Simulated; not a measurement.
# NaVF3: magnetic states, part 2 of 2

This session on NaVF3 sets out to find which magnetic order is lowest.

DFT PBE, scalar-relativistic, plane waves, PAW for the base; runs at other levels say so in their headings and inputs. Earlier steps stand in the parts before.

### Step 5. Start: antiferromagnetic, doubled cell, propagation vector (1/2, 1/2, 1/2), with r2SCAN

Input file input.yaml:

```yaml
crystal:
  lattice:
    - [4.167837, 0.0, 4.167837]
    - [0.0, 4.167837, 4.167837]
    - [0.0, 0.0, 8.335674]
  atoms:
    - { symbol: Na, position: [0.0, 0.0, 0.0] }
    - { symbol: V, position: [0.5, 0.5, 0.75], spin: 2.0 }
    - { symbol: F, position: [0.0, 0.5, 0.0] }
    - { symbol: F, position: [0.5, 0.0, 0.0] }
    - { symbol: F, position: [0.5, 0.5, 0.5] }
    - { symbol: Na, position: [0.0, 0.0, 0.5] }
    - { symbol: V, position: [0.5, 0.5, 0.25], spin: -2.0 }
    - { symbol: F, position: [0.0, 0.5, 0.5] }
    - { symbol: F, position: [0.5, 0.0, 0.5] }
    - { symbol: F, position: [0.5, 0.5, 0.0] }
basis:
  ecutwfc: 500
kpoints:
  mp_grid: { grid: [8, 8, 4] }
hamiltonian:
  xc: r2scan
scf:
  occupations: { method: gaussian, width: 0.1 }
  lower_state_search: "off"
output:
  forces: true
  stress: true
  eigenvalues: true
  populations: true
magnetization:
  spin_polarized: true
```

Command:

```
dft run input.yaml --threads 1 --pin off --max-ram 2560MiB --backend cpu --events-out ev --progress --plain --runs-dir out
```

Standard output:

```text
Warning: RAYON_NUM_THREADS=1 ignored (pool sized by the plan → 1); use --threads N
Engine: dft, aarch64-unknown-linux-gnu
Pseudopotentials: kind: paw
Pseudopotential: Na, paw, valence charge 9, recommended cutoff 500 eV (meta_gga), Na.paw
Pseudopotential: V, paw, valence charge 13, recommended cutoff 500 eV (meta_gga), V.paw
Pseudopotential: F, paw, valence charge 7, recommended cutoff 500 eV (meta_gga), F.paw
Functional definition: r2SCAN
  parameter k0 = 0.174
  parameter k1 = 0.065
  parameter a1 = 4.9479
  exchange = r2scan_x(k0 = k0, k1 = k1, a1 = a1)
  correlation = r2scan_c
Crystal: 10 atoms, lattice volume = 144.798 Å³
Basis set: ecut = 500 eV, 3695 PW (Γ), exchange–correlation on 180×180×256 points (64 copies of the dense FFT grid, shifted against one another)
Bands: 55, of which v1, the nominal top of the filled ones, is band 43 counted from 1 (42 counted from 0)
Symmetry: 48 space group operations
Space group: Fm-3m (ITA 225), of the structure as read, at distance tolerance 5.3e-5 Å
Magnetic group: BNS 225.121 (UNI 1623), of the structure as read, at distance tolerance 5.3e-5 Å
k-points: 19 of 256
Non-local potential: Na, projectors of the file, l = 0: 3, l = 1: 2, l = 2: 1
Non-local potential: V, projectors of the file, l = 0: 3, l = 1: 2, l = 2: 3, l = 3: 1
Non-local potential: F, projectors of the file, l = 0: 2, l = 1: 2, l = 2: 1
PAW form: soft (Blöchl's): semilocal exchange-correlation on the pseudo side does not see the compensation charge
PAW frozen core: Na, regenerated for the run's functional (the file was generated under x = pbe(κ = 0.804, μ = 0.2195149727645171), c = pbe(β = 0.06672455060314922))
PAW frozen core: V, regenerated for the run's functional (the file was generated under x = pbe(κ = 0.804, μ = 0.2195149727645171), c = pbe(β = 0.06672455060314922))
PAW frozen core: F, regenerated for the run's functional (the file was generated under x = pbe(κ = 0.804, μ = 0.2195149727645171), c = pbe(β = 0.06672455060314922))
PAW one-centre angular grid: Na, 302 points (default); XC on 339 of its mesh's 2595 points in the sphere
PAW one-centre angular grid: V, 590 points (default); XC on 160 Gauss nodes
PAW one-centre angular grid: F, 302 points (default); XC on 160 Gauss nodes
Initial density: superposition of atomic densities (chi_scale 0.1, normalization cell, long waves kept (reshape's long-wave potential 0.02 eV rms))
Starting moments: Σ|m| = 4 μB on 2 of 10 sites
Starting magnetic order: antiferromagnet; a translation exchanges its spin sublattices: spin-degenerate at every k-point
Initial wavefunctions: pseudopotential atomic-orbital guess
Functional: x = r2scan, c = r2scan; τ floored in thin density (d = 2e-4 eV/Å³)
SCF iter   1: F=-13587.573708 eV  HF=-13697.224207 eV  |F-HF|=1.10e2  |Δ(HF+E_count)|=         —  Δρ=1.46e-1 (↑1.46e-1 ↓1.46e-1)  dr2=1.19e2  dr2_τ=7.41e-1  dr2_m=1.46e0  M=0.000 μB ∫|m|=5.426 μB  β_m=1.00  ethr=3.10e-3  ⟨swp⟩=5.8  Hψ=3728  notcnv=0  defer=3
preconditioner: auto → Kerker (q_TF=auto, 2.501 Å⁻¹)  [metal: Δε(μ)=0.097 eV  Ē_g=10.642 eV  σ=0.100 eV  W_gap=0.46  n_scr=50 (ndim 8)  ℏωp=22.7 eV  f_vac=0.014  D(μ)=4.68/eV (n_scr^D=26)]
spin=Collinear: Kerker preconditioning applied to the charge; magnetization (m = ρ↑ − ρ↓) channel mixes plain (no charge-response kernel on spin).
SCF iter   2: F=-13678.875439 eV  HF=-13681.232169 eV  |F-HF|=2.36e0  |Δ(HF+E_count)|=    1.60e1  Δρ=4.06e-2 (↑4.06e-2 ↓4.06e-2)  dr2=6.92e0  dr2_τ=3.27e-1  dr2_m=5.57e-1  M=0.000 μB ∫|m|=5.877 μB  β_m=1.00  ethr=3.10e-3  ⟨swp⟩=4.0  Hψ=2621  notcnv=0  defer=58  κ⁻¹=1.0e0(r=1)
preconditioner: auto → Resta (q_TF=auto, 2.501 Å⁻¹)  ε∞=6.1  [insulator: Δε(μ)=1.434 eV  Ē_g=8.834 eV  σ=0.100 eV  W_gap=1.00  n_scr=50 (ndim 8)  ℏωp=20.0 eV  f_vac=0.018  D(μ)=0.00/eV (n_scr^D=0)  ε∞_Penn≈6.1]
spin=Collinear: Resta preconditioning applied to the charge; magnetization (m = ρ↑ − ρ↓) channel mixes plain (no charge-response kernel on spin).
SCF iter   3: F=-13680.719742 eV  HF=-13681.041412 eV  |F-HF|=3.22e-1  |Δ(HF+E_count)|=   1.91e-1  Δρ=2.35e-2 (↑2.35e-2 ↓2.35e-2)  dr2=2.98e0  dr2_τ=2.79e-2  dr2_m=4.40e-2  M=0.000 μB ∫|m|=5.917 μB  β_m=1.00  ethr=3.10e-3  ⟨swp⟩=3.3  Hψ=1909  notcnv=0  defer=61  κ⁻¹=4.1e-3(r=2)
SCF iter   4: F=-13681.605638 eV  HF=-13681.108039 eV  |F-HF|=4.98e-1  |Δ(HF+E_count)|=   6.66e-2  Δρ=9.99e-3 (↑9.99e-3 ↓9.99e-3)  dr2=2.62e-1  dr2_τ=8.15e-3  dr2_m=1.74e-2  M=0.000 μB ∫|m|=5.902 μB  β_m=0.30  ethr=3.10e-3  ⟨swp⟩=3.1  Hψ=2420  notcnv=0  defer=64
Mixer restart at iter 4: flushing history
spin-set hold released at iteration 4 (site moments contracting): the magnetisation degrees of freedom join the quasi-Newton model from the next iteration; the mixer history was flushed
SCF iter   5: F=-13681.639473 eV  HF=-13681.369160 eV  |F-HF|=2.70e-1  |Δ(HF+E_count)|=   2.61e-1  Δρ=6.70e-3 (↑6.70e-3 ↓6.70e-3)  dr2=1.37e-1  dr2_τ=3.07e-3  dr2_m=7.59e-3  M=0.000 μB ∫|m|=5.906 μB  β_m=0.30  ethr=3.05e-4  ⟨swp⟩=2.0  Hψ=1455  notcnv=0  defer=64  κ⁻¹=1.0e0(r=1)
SCF iter   6: F=-13681.653970 eV  HF=-13681.638149 eV  |F-HF|=1.58e-2  |Δ(HF+E_count)|=   2.69e-1  Δρ=1.98e-3 (↑1.98e-3 ↓1.98e-3)  dr2=2.77e-2  dr2_τ=2.89e-4  dr2_m=3.30e-4  M=0.000 μB ∫|m|=5.924 μB  β_m=0.30  ethr=1.59e-4  ⟨swp⟩=2.4  Hψ=2049  notcnv=0  defer=64  κ⁻¹=3.2e-2(r=2)
SCF iter   7: F=-13681.657765 eV  HF=-13681.656037 eV  |F-HF|=1.73e-3  |Δ(HF+E_count)|=   1.79e-2  Δρ=1.04e-3 (↑1.04e-3 ↓1.04e-3)  dr2=8.74e-3  dr2_τ=8.81e-5  dr2_m=1.04e-4  M=0.000 μB ∫|m|=5.927 μB  β_m=0.30  ethr=3.22e-5  ⟨swp⟩=2.0  Hψ=1311  notcnv=0  defer=64  κ⁻¹=1.8e-2(r=3)
SCF iter   8: F=-13681.659654 eV  HF=-13681.653928 eV  |F-HF|=5.73e-3  |Δ(HF+E_count)|=   2.11e-3  Δρ=5.26e-4 (↑5.26e-4 ↓5.26e-4)  dr2=6.46e-4  dr2_τ=2.95e-5  dr2_m=5.02e-5  M=0.000 μB ∫|m|=5.929 μB  β_m=0.30  ethr=1.02e-5  ⟨swp⟩=2.6  Hψ=1818  notcnv=0  defer=64  κ⁻¹=1.8e-3(r=4)
SCF iter   9: F=-13681.659956 eV  HF=-13681.658917 eV  |F-HF|=1.04e-3  |Δ(HF+E_count)|=   4.99e-3  Δρ=2.21e-4 (↑2.21e-4 ↓2.21e-4)  dr2=1.25e-4  dr2_τ=4.51e-6  dr2_m=1.11e-5  M=0.000 μB ∫|m|=5.928 μB  β_m=0.30  ethr=7.51e-7  ⟨swp⟩=2.0  Hψ=1874  notcnv=0  defer=64  κ⁻¹=8.6e-5(r=5)
SCF iter  10: F=-13681.659986 eV  HF=-13681.659819 eV  |F-HF|=1.67e-4  |Δ(HF+E_count)|=   9.02e-4  Δρ=1.25e-4 (↑1.25e-4 ↓1.25e-4)  dr2=5.08e-5  dr2_τ=1.34e-6  dr2_m=4.15e-6  M=0.000 μB ∫|m|=5.927 μB  β_m=0.30  ethr=1.45e-7  ⟨swp⟩=2.0  Hψ=1874  notcnv=0  defer=64  κ⁻¹=6.2e-5(r=6)
SCF iter  11: F=-13681.660133 eV  HF=-13681.660064 eV  |F-HF|=6.88e-5  |Δ(HF+E_count)|=   2.45e-4  Δρ=4.41e-5 (↑4.41e-5 ↓4.41e-5)  dr2=5.42e-6  dr2_τ=2.74e-7  dr2_m=1.06e-6  M=0.000 μB ∫|m|=5.927 μB  β_m=0.30  ethr=5.91e-8  ⟨swp⟩=2.0  Hψ=1803  notcnv=0  defer=64  κ⁻¹=4.8e-6(r=7)
SCF iter  12: F=-13681.660136 eV  HF=-13681.660130 eV  |F-HF|=6.04e-6  |Δ(HF+E_count)|=   6.57e-5  Δρ=2.17e-5 (↑2.17e-5 ↓2.17e-5)  dr2=2.30e-6  dr2_τ=4.07e-8  dr2_m=1.25e-7  M=0.000 μB ∫|m|=5.927 μB  β_m=0.30  ethr=6.30e-9  ⟨swp⟩=2.0  Hψ=1798  notcnv=0  defer=64  κ⁻¹=2.1e-6(r=8)
SCF iter  13: F=-13681.660136 eV  HF=-13681.660135 eV  |F-HF|=9.85e-7  |Δ(HF+E_count)|=   5.46e-6  Δρ=1.24e-5 (↑1.24e-5 ↓1.24e-5)  dr2=6.64e-7  dr2_τ=1.09e-8  dr2_m=4.43e-8  M=0.000 μB ∫|m|=5.927 μB  β_m=0.30  ethr=2.68e-9  ⟨swp⟩=2.0  Hψ=1798  notcnv=0  defer=64  κ⁻¹=8.6e-7(r=8)
SCF iter  14: F=-13681.660136 eV  HF=-13681.660136 eV  |F-HF|=4.37e-8  |Δ(HF+E_count)|=   1.03e-6  Δρ=4.83e-6 (↑4.83e-6 ↓4.83e-6)  dr2=4.94e-8  dr2_τ=3.30e-9  dr2_m=1.74e-8  M=0.000 μB ∫|m|=5.927 μB  ethr=1.16e-10  ⟨swp⟩=9.2  Hψ=4695  notcnv=0
SCF 1 converged in 14 iterations: F = -13681.660136 eV  dr2 = 4.94e-8
this state was not tested for a lower state beside it, because the mixer in use, unlike msr1, does not test its closes by its own steps (another_mixer; see scf.mixing.algorithm and scf.lower_state_search)
SCF converged after 14 iterations
Magnetization: 0.0000 μB (43.0000 up, 43.0000 down)
Absolute magnetization: 5.9142 μB (∫|ρ↑−ρ↓|, with the PAW one-centre terms)
Spin contamination: 2.9673 ħ² per cell (⟨S²⟩ above its minimum at these occupations)
Per-site moments (μB) at R_I (Å): [(-1.281068599800193e-16, 1.215681144801831), (2.2656350573156563, 0.8596163812499995), (-3.6288136058415e-17, 0.8596163812500001), (-4.437775200959959e-17, 0.8596163812500001), (-1.2848636916764358e-16, 0.8596163812499998), (1.2810685998001926e-16, 1.215681144801831), (-2.2656350573156567, 0.8596163812499998), (3.628813605841484e-17, 0.8596163812500001), (4.437775200959958e-17, 0.8596163812500001), (1.063318160942984e-16, 0.8596163812499995)]
Free energy (F): -13681.660136 eV
Harris-Foulkes:  -13681.660136 eV  (|F-HF|=4.37e-8)
Internal energy: -13681.660136 eV  (E = F + TS)
E sigma→0 (E₀):  -13681.660136 eV
Fermi energy:    6.816447 eV
--- Per-component energies (eV) ---
  E_band       = -1270.924232
  E_kinetic    = 2157.655311
  E_local      = -9115.759461  (includes V_loc(G=0)·N_el)
  E_nonlocal   = 595.693892
  E_hartree    = 3562.924856
  E_xc         = -798.860370
  E_vxc        = -1172.773061  (∫ρ·V_xc dr)
  E_paw        = -4009.123337  (= ΣΔE_a)
  E_vpaw       = -949.062345  (= ΣTr[D̂ρ^β])
  E_aug_tail   = 0.006308  (compensation charges beyond the density's cutoff)
  E_vtau       = 87.472814  (kinetic-family band-sum trace: ∫τ·v_τ [+ j·A + Jᵃ·Aᵃ] dr)
  E_ewald      = -6073.424890
  E_core_change = -0.772446  (= ΣΔE_core)
  E_smearing   = -0.000000  (= −TS)
  E_closure    = 0.000000  (closes the sum)
  Σ components = -13681.660136   (vs F -13681.660136, Δ=0.00e0)
--- Forces (eV/Å), atoms counted from 1 ---
  atom   1  Na     0.00000000    -0.00000000     0.00000000
  atom   2  V      0.00000000     0.00000000     0.00000000
  atom   3  F      0.00000000    -0.00000000     0.00000000
  atom   4  F      0.00000000     0.00000000     0.00000000
  atom   5  F      0.00000000     0.00000000     0.00000000
  atom   6  Na    -0.00000000     0.00000000    -0.00000000
  atom   7  V      0.00000000    -0.00000000     0.00000000
  atom   8  F     -0.00000000     0.00000000     0.00000000
  atom   9  F      0.00000000    -0.00000000     0.00000000
  atom  10  F     -0.00000000    -0.00000000    -0.00000000
  max |Σ_I F_I| component: 9.47e-29 eV/Å
--- Stress (GPa, compression-positive) ---
       -4.986693      -0.000000       0.000000
       -0.000000      -4.986693       0.000000
        0.000000       0.000000      -4.986693
  P = ⅓ Tr σ = -4.9867 GPa (-49.867 kbar)
--- Band table (eV; the first three rows and the last of 38) ---
  k-point 0 ↑: bands = ["-60.3956", "-57.2569", "-49.7891", "-49.7888", "-33.3155", "-33.3155", "-33.3155", "-30.1047", "-30.1047", "-30.1047", "-20.1853", "-20.1853", "-20.1853", "-20.1814", "-20.1814", "-20.1814", "-20.1174", "-19.7488", "-19.7488", "-19.6695", "-19.6695", "-19.6695", "-2.1319", "-1.1572", "-1.1572", "-1.1572", "-1.1027", "-1.1027", "-1.0346", "-1.0346", "-1.0346", "0.2765", "0.2765", "0.2765", "0.4009", "0.4009", "0.4009", "0.7861", "0.7861", "0.7861", "6.2502", "6.2502", "6.2502", "7.1874", "9.3592", "9.3592", "10.5239", "10.5239", "10.5239", "11.3921", "11.6488", "11.6488", "14.0942", "14.0942", "14.0942"]
  k-point 1 ↑: bands = ["-60.3957", "-57.2569", "-49.7890", "-49.7888", "-33.3155", "-33.3155", "-33.3155", "-30.1049", "-30.1048", "-30.1048", "-20.2138", "-20.1953", "-20.1871", "-20.1871", "-20.1847", "-20.1847", "-20.0209", "-19.7355", "-19.7355", "-19.7254", "-19.6776", "-19.6776", "-1.9257", "-1.1590", "-1.0607", "-1.0607", "-1.0578", "-0.9906", "-0.9906", "-0.9574", "-0.9574", "0.0276", "0.0650", "0.0650", "0.3482", "0.3496", "0.3496", "0.6556", "0.6556", "0.7084", "6.2890", "6.3036", "6.3036", "7.8315", "9.5659", "9.5659", "10.4254", "10.5080", "10.5080", "11.1399", "11.3544", "11.3544", "12.8748", "13.5131", "13.5131"]
  k-point 2 ↑: bands = ["-60.3957", "-57.2569", "-49.7889", "-49.7889", "-33.3155", "-33.3154", "-33.3154", "-30.1052", "-30.1049", "-30.1049", "-20.2153", "-20.2139", "-20.1885", "-20.1885", "-20.1882", "-20.1882", "-19.8704", "-19.8577", "-19.7148", "-19.7148", "-19.6931", "-19.6931", "-1.5298", "-1.4506", "-0.9798", "-0.9798", "-0.9635", "-0.9635", "-0.7126", "-0.6003", "-0.5246", "-0.5246", "-0.4212", "-0.4212", "0.4213", "0.4213", "0.4236", "0.4236", "0.5249", "0.5256", "6.3250", "6.3558", "6.3558", "9.3395", "9.4129", "9.8468", "9.8468", "10.4231", "10.4905", "10.4905", "11.0009", "11.0009", "13.4785", "13.4785", "13.5232"]
  k-point 18 ↓: bands = ["-60.3956", "-57.2569", "-49.7889", "-49.7889", "-33.3155", "-33.3155", "-33.3155", "-30.1050", "-30.1048", "-30.1048", "-20.2310", "-20.2304", "-20.1926", "-20.1926", "-20.1805", "-20.1805", "-19.8798", "-19.8764", "-19.7214", "-19.7044", "-19.6669", "-19.6669", "-1.6302", "-1.5528", "-0.9905", "-0.9842", "-0.9519", "-0.9519", "-0.6890", "-0.6890", "-0.2138", "-0.1370", "-0.1370", "-0.0887", "0.0763", "0.0833", "0.1464", "0.1464", "0.5602", "0.5602", "6.3408", "6.3408", "6.3936", "9.4365", "9.6334", "10.1825", "10.1825", "10.3608", "10.5198", "10.5694", "10.5694", "10.8815", "11.6869", "11.7944", "14.0560"]
--- Löwdin populations: 10 sites ---
  site symbol       q [e]    m [muB]
     0     Na      8.1758    -0.0000
     1      V     11.8010     2.9006
     2      F      7.6360    -0.0000
     3      F      7.6360    -0.0000
     4      F      7.6360    -0.0000
     5     Na      8.1758    -0.0000
     6      V     11.8010    -2.9006
     7      F      7.6360    -0.0000
     8      F      7.6360    -0.0000
     9      F      7.6360    -0.0000
  spilling = 0.002675 (of n_electrons = 86.000000)
```

Run time: 53 s. Hardware: 1 thread of Arm Neoverse V2, shared host; peak memory 1.2 GiB.

Read-out: -1368.1660 eV/atom at zero smearing, pressure -4.99 GPa and a gap of 0.79 eV on the mesh. Site moments in spheres: V +2.27, V -2.27 μB; cell moment 0.00 μB. The log warns that the state wasn't tested for a lower one.

### Step 6. Which state is lowest with r2SCAN

All runs keep the base geometry. A propagation vector, in units of the reciprocal vectors, doubles the cell. Energies are extrapolated to zero smearing. The moments by site are integrated in spheres around the atoms, sized by the neighbour distance.

```
                                                              start                    ends  energy above the lowest (meV/atom)  site moments (μB)  gap on the mesh (eV)  pressure (GPa)  CPU time
antiferromagnetic, doubled cell, propagation vector (1/2, 1/2, 1/2)       antiferromagnetic                                0.00   V +2.27, V -2.27                  0.79            -5.0      53 s
                                                      ferromagnetic           ferromagnetic                                7.60            V +2.28                  0.22            -4.6      30 s
                                                            no spin  non-magnetic (imposed)                                 516               none                 metal            -8.5     8.6 s
```

### Step 7. What came out

What follows sums up all 2 parts.

```
                quantity                                                        value
lowest state with r2SCAN  antiferromagnetic; moments V +2.27, V -2.27 μB; gap 0.79 eV
```

The lowest state with r2SCAN is antiferromagnetic, with site moments V +2.27, V -2.27 μB; the best ferromagnetic state lies 7.60 meV/atom higher. The states are those that the runs reached from these starts; a lower one can exist. Other magnetic orders or occupations could lie lower; they were not searched in full. 
